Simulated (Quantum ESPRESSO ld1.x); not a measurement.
**The series with 15 electrons, Bi⁶⁸⁺ to Es⁸⁴⁺**

Aim: how levels and radii change as the nucleus grows at a fixed number of electrons, each ion in its NIST ground configuration.

The numbers are computed with Quantum ESPRESSO ld1.x 7.5 (Dirac Kohn-Sham, LDA (Slater exchange, VWN5 correlation), spin-unpolarised, spherical densities, point nucleus; open shells fill j = l - 1/2 first), except any that are marked as measured or tabulated.

## 1. Starting point

```
electrons     : 15
ions          : Bi⁶⁸⁺, At⁷⁰⁺, Fr⁷²⁺, Ac⁷⁴⁺, Pa⁷⁶⁺, Np⁷⁸⁺, Am⁸⁰⁺, Bk⁸²⁺, Es⁸⁴⁺
configuration : NIST ground configuration of each
```

## 2. Bi⁶⁸⁺, [Ne] 3s2 3p3

Contents of ld1.in:

```fortran
 &input
    atom='Bi',
    iswitch=1,
    rel=2,
    dft='SLA-VWN',
    config='[Ne] 3s2 3p3 4s0 3d0 4p0',
    rel_dist='energy',
    lsmall=.true.,
    prefix='ld1',
    max_out_wfc=37,
    file_charge='ld1.rho',
 /
```

## 3. At⁷⁰⁺, [Ne] 3s2 3p3

ld1.in: that of step 2 with these lines changed.

```diff
@@ -1,3 +1,3 @@
  &input
-    atom='Bi',
+    atom='At',
     iswitch=1,
```

## 4. Fr⁷²⁺, [Ne] 3s2 3p3

ld1.in: that of step 3 with these lines changed.

```diff
@@ -1,3 +1,3 @@
  &input
-    atom='At',
+    atom='Fr',
     iswitch=1,
```

## 5. Ac⁷⁴⁺, [Ne] 3s2 3p3

ld1.in: that of step 4 with these lines changed.

```diff
@@ -1,3 +1,3 @@
  &input
-    atom='Fr',
+    atom='Ac',
     iswitch=1,
```

## 6. Pa⁷⁶⁺, [Ne] 3s2 3p3

ld1.in: that of step 5 with these lines changed.

```diff
@@ -1,3 +1,3 @@
  &input
-    atom='Ac',
+    atom='Pa',
     iswitch=1,
```

## 7. Np⁷⁸⁺, [Ne] 3s2 3p3

ld1.in: that of step 6 with these lines changed.

```diff
@@ -1,3 +1,3 @@
  &input
-    atom='Pa',
+    atom='Np',
     iswitch=1,
```

## 8. Am⁸⁰⁺, [Ne] 3s2 3p3

ld1.in: that of step 7 with these lines changed.

```diff
@@ -1,3 +1,3 @@
  &input
-    atom='Np',
+    atom='Am',
     iswitch=1,
```

## 9. Bk⁸²⁺, [Ne] 3s2 3p3

ld1.in: that of step 8 with these lines changed.

```diff
@@ -1,3 +1,3 @@
  &input
-    atom='Am',
+    atom='Bk',
     iswitch=1,
```

## 10. Es⁸⁴⁺, [Ne] 3s2 3p3

ld1.in: that of step 9 with these lines changed.

```diff
@@ -1,3 +1,3 @@
  &input
-    atom='Bk',
+    atom='Es',
     iswitch=1,
```

Before running it: what results should come out? Wanted: for each run, ion; E; ε(3d3/2, empty); ε(3d5/2, empty); ε(4s1/2, empty); ε(4p1/2, empty); ε(4p3/2, empty); <r>(4p3/2).

The runs gave:

```csv
ion,E (hartree),"ε(3d3/2, empty) (eV)","ε(3d5/2, empty) (eV)","ε(4s1/2, empty) (eV)","ε(4p1/2, empty) (eV)","ε(4p3/2, empty) (eV)",<r>(4p3/2) (bohr)
Bi⁶⁸⁺,-15963.66,-7685.1,-7539.4,-4667.1,-4579.1,-4326.9,0.3065
At⁷⁰⁺,-16863.45,-8137.8,-7975.5,-4957.0,-4865.3,-4581.6,0.2979
Fr⁷²⁺,-17797.23,-8604.3,-8424.0,-5258.2,-5162.6,-4844.1,0.2897
Ac⁷⁴⁺,-18766.40,-9084.7,-8884.8,-5570.9,-5471.3,-5114.4,0.2819
Pa⁷⁶⁺,-19772.52,-9579.1,-9358.1,-5895.6,-5791.8,-5392.5,0.2744
Np⁷⁸⁺,-20817.32,-10087.7,-9843.8,-6232.7,-6124.6,-5678.6,0.2674
Am⁸⁰⁺,-21902.70,-10610.4,-10342.0,-6582.8,-6470.2,-5972.7,0.2606
Bk⁸²⁺,-23030.80,-11147.4,-10852.6,-6946.5,-6829.1,-6274.9,0.2542
Es⁸⁴⁺,-24204.05,-11698.9,-11375.8,-7324.3,-7201.9,-6585.1,0.2480
```

What this shows: From Bi⁶⁸⁺ to Es⁸⁴⁺ the 4p3/2 level deepens by a factor 1.52 and shrinks by a factor 1.24. The order of these tabulated levels, which need not hold every outer shell, does not change along the series.

Cost: 9 timed runs behind this took 0.59 to 0.83 s of wall time each (median 0.63 s), on one thread (processor not recorded).
